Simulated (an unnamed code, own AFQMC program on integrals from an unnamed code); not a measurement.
# The iron atom (quintet): quantum Monte Carlo beside coupled cluster, def2-TZVP

Aim: compute the iron atom (quintet) with auxiliary-field quantum Monte Carlo on the same integrals as coupled cluster, and set the energies side by side.

The runs use the unnamed code, Gaussian basis, and an in-house AFQMC program on its integrals; all values are calculated; def2-TZVP, frozen cores.

The runs, in order: PBE (unrestricted); CCSD(T) on UHF; r2SCAN (unrestricted); PBE0 (unrestricted); B3LYP (unrestricted); wB97M-V (unrestricted); CCSDT(Q) on UHF; B2PLYP (unrestricted); Phaseless AFQMC, single-determinant trial on UHF; Free-projection AFQMC, CISD trial on UHF.

### Step 1. The atom

A free atom, in its lowest state of this spin that the program finds. Outer-core shells of the metal stay frozen.

1 atom, charge 0, spin multiplicity 5.

### Step 2. PBE (unrestricted)

Contents of in.yaml:

```yaml
crystal:
  periodic: [false, false, false]
  atoms:
    - {symbol: Fe, position_ang: [0.000000, 0.000000, 0.000000]}
basis:
  gaussian: {orbitals: def2-TZVP}
magnetization: {spin_polarized: true, initial_magnetization: 4}
hamiltonian: {xc: {name: PBE}}
output: {orbitals: {seedname: orbitals}}
```

Run with:

```console
dft run in.yaml --threads 1 --pin off --events-out ev --progress --plain --max-ram 5632MiB --backend cpu
```

Standard output:

```text
Functional definition: PBE
  name "PBE"
  cite "Perdew, Burke & Ernzerhof, Phys. Rev. Lett. 77, 3865 (1996) doi:10.1103/PhysRevLett.77.3865"
  parent pbe
  parameter kappa = 0.804
  parameter beta = 0.06672455060314922
  exchange = pbe_x(kappa = kappa, mu = beta*pi^2/3)
  correlation = pbe_c(beta = beta)
421 factors; their error is unknown
mean field evaluation 1: about -34371.1620 eV, gradient 5.7e1 eV
mean field evaluation 2: about -34165.3254 eV, gradient 2.3e2 eV
mean field evaluation 4: about -34375.2121 eV, gradient 4.0e1 eV
mean field evaluation 8: about -34377.4444 eV, gradient 2.7e1 eV
mean field evaluation 16: about -34379.3964 eV, gradient 2.0e-2 eV
mean field evaluation 32: about -34379.3783 eV, gradient 8.1e-1 eV
mean field evaluation 64: about -34379.3759 eV, gradient 1.7e-4 eV
mean field evaluation 96: about -34379.3858 eV, gradient 6.3e-2 eV
mean field evaluation 128: about -34379.3351 eV, gradient 4.1e0 eV
mean field evaluation 160: about -34379.0848 eV, gradient 1.0e0 eV
mean field evaluation 192: about -34379.3758 eV, gradient 2.3e-1 eV
mean field -34379.38598141 eV, -1263.4191316320 hartree, gradient 5.0e-6 eV, S^2 6.007778; 15 other end points of the search recorded, 0 dependent functions left out
reference -34379.38600629 eV, -1263.4191325464 hartree; 15, 11 occupied and 30, 34 virtual orbitals, 421 factors
Total energy: -34379.38600629 eV, -1263.4191325464 hartree
```

It took 9 s on 1 thread of AMD EPYC 7R13 (Zen 3), shared host; peak memory 1.6 GiB.

From the report: ⟨S²⟩ of the determinant 6.008 (pure quintet: 6.00).

### Step 3. CCSD(T) on UHF

Changes to in.yaml since step 2:

```diff
@@ -7,3 +7,2 @@
 magnetization: {spin_polarized: true, initial_magnetization: 4}
-hamiltonian: {xc: {name: PBE}}
-output: {orbitals: {seedname: orbitals}}
+correlation: {method: ccsd_t, electrons: outside_noble_gas, hamiltonian_folder: ham}
```

Run with:

```console
dft run in.yaml --threads 1 --pin off --events-out ev --progress --plain --max-ram 16896MiB --backend cuda --devices 0, --max-vram 18GiB
```

Standard output, cut to the lines that bear on the results:

```text
Functional definition: HF
  name "HF"
  cite "Fock, Z. Phys. 61, 126 (1930) doi:10.1007/BF01340294"
  parent pbe
[...]
305 factors; integrals over basis functions are off by at most 7.4e-5 eV
[...]
mean field -34352.40150948 eV, -1262.4274705793 hartree, gradient 3.8e-10 eV, S^2 6.015778; 19 other end points of the search recorded, 0 dependent functions left out
determinant -34352.40150948 eV, -1262.4274705793 hartree, with singles and doubles -34356.69543575 eV, -1262.5852694594 hartree
determinant -34352.40147478 eV, -1262.4274693040 hartree, with singles and doubles -34356.69524600 eV, -1262.5852624861 hartree
determinant -34352.40144204 eV, -1262.4274681010 hartree, with singles and doubles -34356.69506702 eV, -1262.5852559088 hartree
determinant -34350.54853564 eV, -1262.3593750469 hartree, with singles and doubles -34355.51407864 eV, -1262.5418553863 hartree
[...]
determinant -34349.11196265 eV, -1262.3065819630 hartree, with singles and doubles -34354.36412874 eV, -1262.4995955067 hartree
determinant -34352.40150948 eV, -1262.4274705793 hartree, with singles and doubles -34356.69613132 eV, -1262.5852950210 hartree
determinant -34352.40147478 eV, -1262.4274693040 hartree, with singles and doubles -34356.69592880 eV, -1262.5852875787 hartree
determinant -34352.40144204 eV, -1262.4274681010 hartree, with singles and doubles -34356.69573518 eV, -1262.5852804631 hartree
9 core orbitals not correlated: weight in the atoms' cores, before any rotation towards them, 1.000 or more for the frozen orbitals, at most 0.000 for the correlated occupied ones
reference -34352.40150948 eV, -1262.4274705793 hartree; 6, 2 occupied and 30, 34 virtual orbitals, 305 factors
second order -3.91857118 eV of doubles, -0.00000000 eV of singles
cycle   1  -4.29462143 eV  change    4.1e-7 eV  update   1.5e-6
perturbative correction -0.10666435 eV, -0.0039198424 hartree
Total energy: -34356.80279526 eV, -1262.5892148483 hartree
```

Wall time 19 s (1 × NVIDIA H100 80GB HBM3 with 1 thread of AMD EPYC 7R13 (Zen 3), shared host); peak host memory 1.6 GiB.

From the report: ⟨S²⟩ of the determinant 6.016 (pure quintet: 6.00); correlation -4.4013 eV; T1 0.021; largest double amplitude 0.13.

This run also writes the integrals to the folder ham.

### Step 4. r2SCAN (unrestricted)

Changes to in.yaml since step 3:

```diff
@@ -7,2 +7,2 @@
 magnetization: {spin_polarized: true, initial_magnetization: 4}
-correlation: {method: ccsd_t, electrons: outside_noble_gas, hamiltonian_folder: ham}
+hamiltonian: {xc: {name: r2SCAN}}
```

Run with:

```console
dft run in.yaml --threads 1 --pin off --events-out ev --progress --plain --max-ram 5632MiB --backend cpu
```

Standard output, cut to the lines that bear on the results:

```text
Functional definition: r2SCAN
  name "r2SCAN"
  cite "Furness, Kaplan, Ning, Perdew & Sun, J. Phys. Chem. Lett. 11, 8208 (2020) doi:10.1021/acs.jpclett.0c02405"
  cite "Furness, Kaplan, Ning, Perdew & Sun, J. Phys. Chem. Lett. 11, 9248 (2020) doi:10.1021/acs.jpclett.0c03077"
  parent r2scan
[...]
421 factors; their error is unknown
[...]
mean field -34385.27274790 eV, -1263.6354663103 hartree, gradient 7.8e-6 eV, S^2 6.016691; 17 other end points of the search recorded, 0 dependent functions left out
reference -34385.27276340 eV, -1263.6354668799 hartree; 15, 11 occupied and 30, 34 virtual orbitals, 421 factors
Total energy: -34385.27276340 eV, -1263.6354668799 hartree
```

Run time: 19 s. Hardware: 1 thread of AMD EPYC 7R13 (Zen 3), shared host; peak memory 1.6 GiB.

From the report: ⟨S²⟩ of the determinant 6.017 (pure quintet: 6.00).

### Step 5. PBE0 (unrestricted)

Changes to in.yaml since step 4:

```diff
@@ -7,2 +7,3 @@
 magnetization: {spin_polarized: true, initial_magnetization: 4}
-hamiltonian: {xc: {name: r2SCAN}}
+hamiltonian: {xc: {name: PBE0}}
+output: {orbitals: {seedname: orbitals}}
```

Same command.

Standard output, cut to the lines that bear on the results:

```text
Functional definition: PBE0
  name "PBE0"
  cite "Adamo & Barone, J. Chem. Phys. 110, 6158 (1999) doi:10.1063/1.478522"
  cite "Perdew, Burke & Ernzerhof, Phys. Rev. Lett. 77, 3865 (1996) doi:10.1103/PhysRevLett.77.3865"
  parent pbe
[...]
305 factors; integrals over basis functions are off by at most 7.4e-5 eV
[...]
mean field -34379.82934710 eV, -1263.4354250208 hartree, gradient 4.2e-6 eV, S^2 6.009116; 4 other end points of the search recorded, 0 dependent functions left out
reference -34379.82936621 eV, -1263.4354257228 hartree; 15, 11 occupied and 30, 34 virtual orbitals, 305 factors
Total energy: -34379.82936621 eV, -1263.4354257228 hartree
```

Run time: 3.3 s. Hardware: 1 thread of AMD EPYC 7R13 (Zen 3), shared host; peak memory 1.6 GiB.

From the report: ⟨S²⟩ of the determinant 6.009 (pure quintet: 6.00).

### Step 6. B3LYP (unrestricted)

Changes to in.yaml since step 5:

```diff
@@ -7,3 +7,2 @@
 magnetization: {spin_polarized: true, initial_magnetization: 4}
-hamiltonian: {xc: {name: PBE0}}
-output: {orbitals: {seedname: orbitals}}
+hamiltonian: {xc: {name: B3LYP}}
```

Same command.

Standard output, cut to the lines that bear on the results:

```text
Functional definition: B3LYP
  name "B3LYP"
  cite "Stephens, Devlin, Chabalowski & Frisch, J. Phys. Chem. 98, 11623 (1994) doi:10.1021/j100096a001"
  cite "Becke, Phys. Rev. A 38, 3098 (1988) doi:10.1103/PhysRevA.38.3098"
  cite "Lee, Yang & Parr, Phys. Rev. B 37, 785 (1988) doi:10.1103/PhysRevB.37.785"
  cite "Vosko, Wilk & Nusair, Can. J. Phys. 58, 1200 (1980) doi:10.1139/p80-159"
[...]
305 factors; integrals over basis functions are off by at most 7.4e-5 eV
[...]
mean field -34386.96665086 eV, -1263.6977160960 hartree, gradient 2.9e-6 eV, S^2 6.009375; 4 other end points of the search recorded, 0 dependent functions left out
reference -34386.96679795 eV, -1263.6977215016 hartree; 15, 11 occupied and 30, 34 virtual orbitals, 305 factors
Total energy: -34386.96679795 eV, -1263.6977215016 hartree
```

Run time: 3 s. Hardware: 1 thread of AMD EPYC 7R13 (Zen 3), shared host; peak memory 1.6 GiB.

From the report: ⟨S²⟩ of the determinant 6.009 (pure quintet: 6.00).

### Step 7. wB97M-V (unrestricted)

Changes to in.yaml since step 6:

```diff
@@ -7,2 +7,3 @@
 magnetization: {spin_polarized: true, initial_magnetization: 4}
-hamiltonian: {xc: {name: B3LYP}}
+hamiltonian: {xc: {name: wB97M-V}}
+output: {orbitals: {seedname: orbitals}}
```

Same command.

Standard output, cut to the lines that bear on the results:

```text
Functional definition: wB97M-V
  name "wB97M-V"
  cite "Mardirossian & Head-Gordon, J. Chem. Phys. 144, 214110 (2016) doi:10.1063/1.4952647"
  cite "Becke, J. Chem. Phys. 107, 8554 (1997) doi:10.1063/1.475007"
  cite "Vydrov & Van Voorhis, J. Chem. Phys. 133, 244103 (2010) doi:10.1063/1.3521275"
  # Of w^i u^j: cxij and so on, Table III.
[...]
  gx(w, u) = 1 - cx + cx01*u + cx10*w
  gss(w, u) = css00 + css04*u^4 + css10*w + css20*w^2 + css43*w^4*u^3
  gos(w, u) = cos00 + cos10*w + (cos20 + cos21*u)*w^2 + (cos60 + cos61*u)*w^6
[...]
      + integral(e_c_pw_mod_opposite_spin*gos(b97_w_opposite, b97_u_opposite)) + vv10(b, c)
305 factors; integrals over basis functions are off by at most 7.4e-5 eV
63 factors; integrals over basis functions are off by at most 1.1e-4 eV
[...]
mean field -34384.00582053 eV, -1263.5889075882 hartree, gradient 5.6e-6 eV, S^2 6.006084; 4 other end points of the search recorded, 0 dependent functions left out
reference -34384.00584955 eV, -1263.5889086547 hartree; 15, 11 occupied and 30, 34 virtual orbitals, 305 factors
Total energy: -34384.00584955 eV, -1263.5889086547 hartree
```

Wall time 6.5 s (1 thread of AMD EPYC 7R13 (Zen 3), shared host); peak memory 1.6 GiB.

From the report: ⟨S²⟩ of the determinant 6.006 (pure quintet: 6.00).

### Step 8. CCSDT(Q) on UHF

Changes to in.yaml since step 7:

```diff
@@ -7,3 +7,2 @@
 magnetization: {spin_polarized: true, initial_magnetization: 4}
-hamiltonian: {xc: {name: wB97M-V}}
-output: {orbitals: {seedname: orbitals}}
+correlation: {method: ccsdt_q, electrons: outside_noble_gas}
```

Run with:

```console
dft run in.yaml --threads 1 --pin off --events-out ev --progress --plain --max-ram 16896MiB --backend cuda --devices 0, --max-vram 18GiB
```

Standard output, cut to the lines that bear on the results:

```text
Functional definition: HF
  name "HF"
  cite "Fock, Z. Phys. 61, 126 (1930) doi:10.1007/BF01340294"
  parent pbe
[...]
441 factors; integrals over basis functions are off by at most 3.7e-8 eV
[...]
mean field -34352.40151006 eV, -1262.4274706007 hartree, gradient 1.6e-10 eV, S^2 6.015778; 21 other end points of the search recorded, 0 dependent functions left out
determinant -34352.40151006 eV, -1262.4274706007 hartree, with singles and doubles -34356.69542766 eV, -1262.5852691619 hartree
determinant -34352.40147535 eV, -1262.4274693252 hartree, with singles and doubles -34356.69523794 eV, -1262.5852621900 hartree
determinant -34352.40144260 eV, -1262.4274681216 hartree, with singles and doubles -34356.69505908 eV, -1262.5852556169 hartree
determinant -34350.54853655 eV, -1262.3593750801 hartree, with singles and doubles -34355.51408400 eV, -1262.5418555833 hartree
[...]
determinant -34352.40151006 eV, -1262.4274706007 hartree, with singles and doubles -34356.69612328 eV, -1262.5852947257 hartree
determinant -34352.40147535 eV, -1262.4274693252 hartree, with singles and doubles -34356.69592081 eV, -1262.5852872850 hartree
determinant -34352.40144260 eV, -1262.4274681216 hartree, with singles and doubles -34356.69572754 eV, -1262.5852801824 hartree
9 core orbitals not correlated: weight in the atoms' cores, before any rotation towards them, 1.000 or more for the frozen orbitals, at most 0.000 for the correlated occupied ones
reference -34352.40151006 eV, -1262.4274706007 hartree; 6, 2 occupied and 30, 34 virtual orbitals, 441 factors
second order -3.91857583 eV of doubles, -0.00000000 eV of singles
cycle   1  -4.11003699 eV  change   -1.9e-1 eV  update   7.2e-2
[...]
cycle  22  -4.41588293 eV  change    7.9e-7 eV  update   6.0e-7
perturbative correction -0.00293435 eV, -0.0001078355 hartree
Total energy: -34356.82032734 eV, -1262.5898591405 hartree
```

Wall time 22 s (1 × NVIDIA H100 80GB HBM3 with 1 thread of AMD EPYC 7R13 (Zen 3), shared host); peak host memory 1.6 GiB.

From the report: ⟨S²⟩ of the determinant 6.016 (pure quintet: 6.00); correlation -4.4188 eV; T1 0.021; largest double amplitude 0.14.

### Step 9. B2PLYP (unrestricted)

Changes to in.yaml since step 8:

```diff
@@ -7,2 +7,3 @@
 magnetization: {spin_polarized: true, initial_magnetization: 4}
-correlation: {method: ccsdt_q, electrons: outside_noble_gas}
+hamiltonian: {xc: {name: B2PLYP}}
+correlation: {electrons: outside_noble_gas}
```

Run with:

```console
dft run in.yaml --threads 1 --pin off --events-out ev --progress --plain --max-ram 5632MiB --backend cpu
```

Standard output, cut to the lines that bear on the results:

```text
Functional definition: B2PLYP
  name "B2PLYP"
  cite "Grimme, J. Chem. Phys. 124, 034108 (2006) doi:10.1063/1.2148954"
  cite "Becke, Phys. Rev. A 38, 3098 (1988) doi:10.1103/PhysRevA.38.3098"
  cite "Lee, Yang & Parr, Phys. Rev. B 37, 785 (1988) doi:10.1103/PhysRevB.37.785"
[...]
305 factors; integrals over basis functions are off by at most 7.4e-5 eV
[...]
mean field -34376.90577761 eV, -1263.3279858236 hartree, gradient 1.8e-6 eV, S^2 6.009181; 4 other end points of the search recorded, 0 dependent functions left out
9 core orbitals not correlated: weight in the atoms' cores, before any rotation towards them, 1.000 or more for the frozen orbitals, at most 0.000 for the correlated occupied ones
reference -34376.90587031 eV, -1263.3279892302 hartree; 6, 2 occupied and 30, 34 virtual orbitals, 305 factors
second order -4.84880191 eV of doubles, -0.00000000 eV of singles
Total energy: -34378.21504683 eV, -1263.3761005799 hartree
```

It took 2.9 s on 1 thread of AMD EPYC 7R13 (Zen 3), shared host; peak memory 1.6 GiB.

From the report: ⟨S²⟩ of the determinant 6.009 (pure quintet: 6.00).

### Step 10. Phaseless AFQMC, single-determinant trial on UHF

It reads the integrals that the CCSD(T) run on this determinant wrote.

Run with:

```console
afqmc ham --method phaseless --trial hf --walkers 4000 --populations 20 --least-time 40 --time-step 0.005 --steps-per-block 20 --equilibration-blocks 160 --max-blocks 4000 --target-error 0.00051 --factor-cut 1e-05 --start spin_pure --seed 6113 --taylor-order 6
```

Standard output:

```text
orbitals 36  electrons 6 2  factors 271 of 305
reference energy -1262.42747058 Eh
CCSD correlation -0.15782447 Eh in 16 cycles, weight of the determinant in the CISD state 0.9172
energy of the start -1262.427642 Eh
 block  time / (1/Eh)  mean weight  energy / Eh
     1     0.100  1.0013  -1262.486846
     2     0.200  1.0017  -1262.518411
     3     0.300  1.0016  -1262.536047
     4     0.400  1.0010  -1262.542019
     5     0.500  1.0007  -1262.551620
     6     0.600  1.0008  -1262.556690
     7     0.700  1.0006  -1262.559929
     8     0.800  1.0007  -1262.563614
     9     0.900  1.0004  -1262.566006
    10     1.000  1.0000  -1262.566092
    15     1.500  1.0004  -1262.572105
    22     2.200  0.9998  -1262.578521
    29     2.900  1.0001  -1262.583270
    36     3.600  1.0006  -1262.578797
    43     4.300  0.9997  -1262.585257
    50     5.000  0.9998  -1262.588781
    57     5.700  1.0001  -1262.587153
    64     6.400  1.0001  -1262.590017
    71     7.100  1.0000  -1262.592204
    78     7.800  1.0000  -1262.588183
    85     8.500  0.9997  -1262.587665
    92     9.200  1.0007  -1262.587612
    99     9.900  1.0001  -1262.594064
   106    10.600  0.9995  -1262.585088
   113    11.300  1.0002  -1262.591333
   120    12.000  0.9999  -1262.587814
   127    12.700  1.0002  -1262.585251
   134    13.400  0.9999  -1262.586672
   141    14.100  0.9995  -1262.584131
   148    14.800  0.9995  -1262.582795
   155    15.500  1.0000  -1262.583575
   162    16.200  1.0001  -1262.586579
   169    16.900  1.0006  -1262.587201
   176    17.600  1.0000  -1262.583157
   183    18.300  0.9998  -1262.587612
   190    19.000  1.0000  -1262.588761
   197    19.700  1.0004  -1262.583496
   204    20.400  1.0005  -1262.584487
   211    21.100  0.9998  -1262.589635
   218    21.800  0.9999  -1262.589291
   225    22.500  0.9999  -1262.589077
   232    23.200  0.9997  -1262.582936
   239    23.900  0.9998  -1262.584335
   246    24.600  1.0001  -1262.586532
   253    25.300  0.9995  -1262.585737
   260    26.000  0.9998  -1262.580927
   267    26.700  1.0001  -1262.585507
   274    27.400  1.0002  -1262.588474
   281    28.100  0.9996  -1262.587311
   288    28.800  0.9999  -1262.584580
   295    29.500  1.0002  -1262.584905
error from the spread of 20 populations
energy -1262.585899 +/- 0.000729 Eh
```

Energy -34356.7126 ± 0.0198 eV. Caveats: constraint bias not in the error.

### Step 11. Free-projection AFQMC, CISD trial on UHF

It reads the integrals that the CCSD(T) run on this determinant wrote.

Run with:

```console
afqmc ham --method free --trial cisd --walkers 4000 --time-step 0.03 --max-blocks 4000 --target-error 0.0002 --factor-cut 1e-05 --seed 4190 --times 0,0.3,0.6,1.2,1.8,2.4,3.6,4.8,6 --taylor-order 8
```

Standard output:

```text
orbitals 36  electrons 6 2  factors 271 of 305
reference energy -1262.42747058 Eh
CCSD correlation -0.15782447 Eh in 16 cycles, weight of the determinant in the CISD state 0.9172
repeat  energy at the last time / Eh  error
    10  -1262.589820  0.000127
    20  -1262.589754  0.000112
    30  -1262.589824  0.000109
time / (1/Eh)  energy / Eh  error  mean overlap
  0.00  -1262.585278  0.000017  1.0902
  0.30  -1262.587986  0.000029  1.0902
  0.60  -1262.588767  0.000028  1.0903
  1.20  -1262.589264  0.000037  1.0901
  1.80  -1262.589491  0.000046  1.0919
  2.40  -1262.589553  0.000044  1.0947
  3.60  -1262.589670  0.000062  1.0991
  4.80  -1262.589814  0.000063  1.0987
  6.00  -1262.589820  0.000106  1.0978
energy -1262.589820 +/- 0.000106 Eh
```

Energy -34356.8193 ± 0.0029 eV. Caveats: remainder of the start not in the error.

### Step 12. AFQMC on the ladder

On the UHF determinant, counted from CCSDT(Q) (a yardstick, not exact):

| level | energy (eV) | from CCSDT(Q) (kJ/mol) | statistical error (kJ/mol) |
| --- | --- | --- | --- |
| HF | -34352.4015 | +426.4 |  |
| MP2 | -34356.3201 | +48.3 |  |
| CCSD | -34356.6961 | +12.0 |  |
| CCSD(T) | -34356.8028 | +1.7 |  |
| CCSDT | -34356.8174 | +0.3 |  |
| CCSDT(Q) | -34356.8203 | 0.0 |  |
| Phaseless AFQMC, single-determinant trial, step 0.005, 4000 walkers | -34356.7126 | +10.4 | 1.9 |
| Free-projection AFQMC, CISD trial, step 0.03, 4000 walkers | -34356.8193 | +0.1 | 0.3 |

The functionals' totals stand on their own zeros and serve differences with other points: PBE -34379.386 eV; r2SCAN -34385.273 eV; PBE0 -34379.829 eV; B3LYP -34386.967 eV; wB97M-V -34384.006 eV; B2PLYP -34378.215 eV.

### Step 13. What came out

| quantity | value |
| --- | --- |
| CCSD(T) on UHF from CCSDT(Q) | +1.7 kJ/mol |
| Phaseless AFQMC, single-determinant trial on UHF from CCSDT(Q) | +10.4 ± 1.9 kJ/mol |
| Free-projection AFQMC, CISD trial on UHF from CCSDT(Q) | +0.1 ± 0.3 kJ/mol |

What this shows: Free projection has no constraint; it gives +0.1 ± 0.3 kJ/mol. Error bars are statistical and leave out the constraint, the time step and what remains of the start.
